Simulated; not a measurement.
The system is La3Hf.

```
Hf La
1.0
     5.04513    0.00000    0.00000
     0.00000    5.04513    0.00000
     0.00000    0.00000    5.04513
Hf La
1 3
Cartesian
  0.0000 0.0000 0.0000
  2.5226 2.5226 0.0000
  2.5226 0.0000 2.5226
  0.0000 2.5226 2.5226
```

The cell comes from a database or a generator and needn't be the stable form of this composition.

Below is the output of the program for this cell. Logs are shortened: lines on timing, memory, paths and dates and some standing lists are left out, and cuts for length are marked.

```text
Warning: RAYON_NUM_THREADS=2 ignored (pool sized by the plan → 2); use --threads N
Engine: dft, aarch64-unknown-linux-gnu
Pseudopotentials: kind: paw
Pseudopotential: Hf, paw, valence charge 26, recommended cutoff 500 eV (meta_gga), Hf.paw
Pseudopotential: La, paw, valence charge 11, recommended cutoff 500 eV (meta_gga), La.paw
Functional definition: r2SCAN
  parameter k0 = 0.174
  parameter k1 = 0.065
  parameter a1 = 4.9479
  exchange = r2scan_x(k0 = k0, k1 = k1, a1 = a1)
  correlation = r2scan_c
Crystal: 4 atoms, lattice volume = 128.416 Å³
Basis set: ecut = 500 eV, 3239 PW (Γ), exchange–correlation on 160×160×160 points (64 copies of the dense FFT grid, shifted against one another)
Bands: 36, of which v1, the nominal top of the filled ones, is band 30 counted from 1 (29 counted from 0)
Symmetry: 48 space group operations
Space group: Pm-3m (ITA 221), of the structure as read, at distance tolerance 5.0e-5 Å
k-points: 10 of 125
Non-local potential: Hf, projectors of the file, l = 0: 3, l = 1: 2, l = 2: 2, l = 3: 3
Non-local potential: La, projectors of the file, l = 0: 3, l = 1: 2, l = 2: 2, l = 3: 3
PAW form: soft (Blöchl's): semilocal exchange-correlation on the pseudo side does not see the compensation charge
PAW frozen core: Hf, regenerated for the run's functional (the file was generated under x = pbe(κ = 0.804, μ = 0.2195149727645171), c = pbe(β = 0.06672455060314922))
PAW frozen core: La, regenerated for the run's functional (the file was generated under x = pbe(κ = 0.804, μ = 0.2195149727645171), c = pbe(β = 0.06672455060314922))
PAW one-centre angular grid: Hf, 974 points (default); XC on 160 Gauss nodes
PAW one-centre angular grid: La, 974 points (default); XC on 160 Gauss nodes
[... 95 lines left out ...]
  E_hartree    = 3238.505788
  E_xc         = -693.594046
  E_vxc        = -796.331325  (∫ρ·V_xc dr)
  E_paw        = -23266.079620  (= ΣΔE_a)
  E_vpaw       = 1231.748708  (= ΣTr[D̂ρ^β])
  E_aug_tail   = -0.000001  (compensation charges beyond the density's cutoff)
  E_vtau       = 41.084439  (kinetic-family band-sum trace: ∫τ·v_τ [+ j·A + Jᵃ·Aᵃ] dr)
  E_ewald      = -6948.632443
  E_core_change = 0.527059  (= ΣΔE_core)
  E_smearing   = -0.042141  (= −TS)
  E_closure    = -0.000000  (closes the sum)
  Σ components = -34524.520860   (vs F -34524.520860, Δ=0.00e0)
--- Forces (eV/Å), atoms counted from 1 ---
  atom   1  Hf     0.00000000    -0.00000000    -0.00000000
  atom   2  La     0.00000000     0.00000000     0.00000000
  atom   3  La     0.00000000     0.00000000     0.00000000
  atom   4  La     0.00000000    -0.00000000    -0.00000000
  max |Σ_I F_I| component: 1.13e-29 eV/Å
--- Stress (GPa, compression-positive) ---
       19.971975      -0.000000      -0.000000
       -0.000000      19.971975       0.000000
       -0.000000       0.000000      19.971975
  P = ⅓ Tr σ = 19.9720 GPa (199.720 kbar)
--- Band table (eV; the first three rows and the last of 10) ---
  k-point 0: bands = ["-44.9339", "-15.0442", "-13.8866", "-13.8866", "-13.0573", "-13.0573", "-13.0573", "0.4442", "0.4442", "0.4442", "2.5014", "2.5014", "2.5014", "3.5650", "3.5650", "3.5650", "6.6123", "6.6215", "6.6215", "6.6215", "6.6293", "6.6293", "6.6293", "13.6248", "15.3848", "15.3848", "15.8336", "15.8586", "15.8586", "15.8586", "20.4066", "20.4066", "20.4066", "20.6583", "21.4477", "21.4477"]
  k-point 1: bands = ["-44.9339", "-14.9724", "-14.0118", "-13.8829", "-13.0558", "-13.0558", "-13.0155", "0.5704", "0.5704", "0.6526", "2.3938", "2.3938", "2.4145", "3.1381", "3.4258", "3.4258", "6.6119", "6.6188", "6.6205", "6.6205", "6.6236", "6.6261", "6.6261", "14.2038", "15.7667", "15.9956", "16.0915", "16.4960", "16.4960", "16.5244", "19.2074", "20.6644", "20.6644", "20.9748", "21.3032", "21.3032"]
  k-point 2: bands = ["-44.9338", "-14.8086", "-14.2468", "-13.8769", "-13.0535", "-13.0535", "-12.9632", "0.8412", "0.8412", "1.2540", "2.1262", "2.1262", "2.2129", "2.2792", "3.2361", "3.2361", "6.6112", "6.6149", "6.6155", "6.6165", "6.6165", "6.6238", "6.6238", "15.6461", "16.5078", "16.7578", "17.2924", "17.6413", "17.9064", "18.1381", "18.1381", "19.6995", "20.1971", "20.1971", "20.7472", "21.2218"]
  k-point 9: bands = ["-44.9336", "-14.3705", "-14.2397", "-14.2397", "-13.0626", "-13.0626", "-13.0421", "-0.4975", "0.7428", "0.8028", "0.8028", "3.1831", "3.1831", "3.5032", "3.5411", "3.5411", "6.6150", "6.6150", "6.6150", "6.6154", "6.6228", "6.6228", "6.6276", "14.3850", "16.8692", "17.1638", "17.1638", "18.7477", "19.1200", "19.1200", "20.1241", "20.1241", "20.2240", "20.2240", "20.6074", "20.8027"]
--- Relaxed structure (5 steps of the walk, 5 accepted, 1 SCFs on fresh bases) ---
  F+E_penalty+E_count = -34524.52086002 eV   max|allowed force component| = 3.155e-30 eV/Å   (the final SCF, on the basis selected at the relaxed cell)
  cell:  # Å, volume = 92.8649 Å³
    - [4.528460399549981, -1.568830433865436e-33, -1.2839532962581575e-33]
    - [4.854948401476153e-34, 4.528460399549981, 2.728400754548584e-34]
    - [-2.0543252740130515e-33, 2.728400754548584e-34, 4.528460399549981]
  atoms:
    - { symbol: Hf, position: [-9.543506217364422e-36, 1.9882304619224717e-37, 1.988230461928746e-37] }
    - { symbol: La, position: [0.5, 0.5, 1.9882304619875196e-37] }
    - { symbol: La, position: [0.5, 4.9705761549092606e-36, 0.5] }
    - { symbol: La, position: [-1.5905843695781273e-36, 0.5, 0.5] }
```

Q: What input gives this log?

A: Relaxation of cell and atoms with r2SCAN, no spin polarisation. The files as run (others can give the same):

input.yaml
```yaml
crystal:
  lattice:
    - [5.045132, 0.0, 0.0]
    - [0.0, 5.045132, 0.0]
    - [0.0, 0.0, 5.045132]
  atoms:
    - { symbol: Hf, position: [0.0, 0.0, 0.0] }
    - { symbol: La, position: [0.5, 0.5, 0.0] }
    - { symbol: La, position: [0.5, 0.0, 0.5] }
    - { symbol: La, position: [0.0, 0.5, 0.5] }
hamiltonian:
  xc: r2scan
  pseudopotentials: { kind: paw }
kpoints:
  mp_grid: { grid: [5, 5, 5] }
scf:
  occupations: { method: fermi_dirac, width: 0.05 }
output:
  forces: true
  stress: true
  eigenvalues: true
relax:
  f_tol: 0.01
  max_steps: 40
  cell: { stress_tol: 0.05, p_target: 20.0 }
```

Potentials or basis: built-in PAW.
Run with:
```sh
$ dft run input.yaml --threads 2 --pin off --max-ram 5632MiB --backend cpu --events-out ev --progress --plain --runs-dir out
```

Caveat: the magnetic or orbital state may not be the lowest; the volume moved by over 15 %; the plane-wave basis is chosen anew once the cell has moved, so the energies of steps on either side of that aren't comparable; the PAW data sets come from PBE, with cores solved anew for the run's functional, which leaves a small shift of forces and pressure.

The r2SCAN cell relaxation behind this (4 atoms in its input) took 28 s on 2 threads of Arm Neoverse V1, with a peak memory of 0.73 GiB. The host was shared, so the time is rough. The program was a development build.
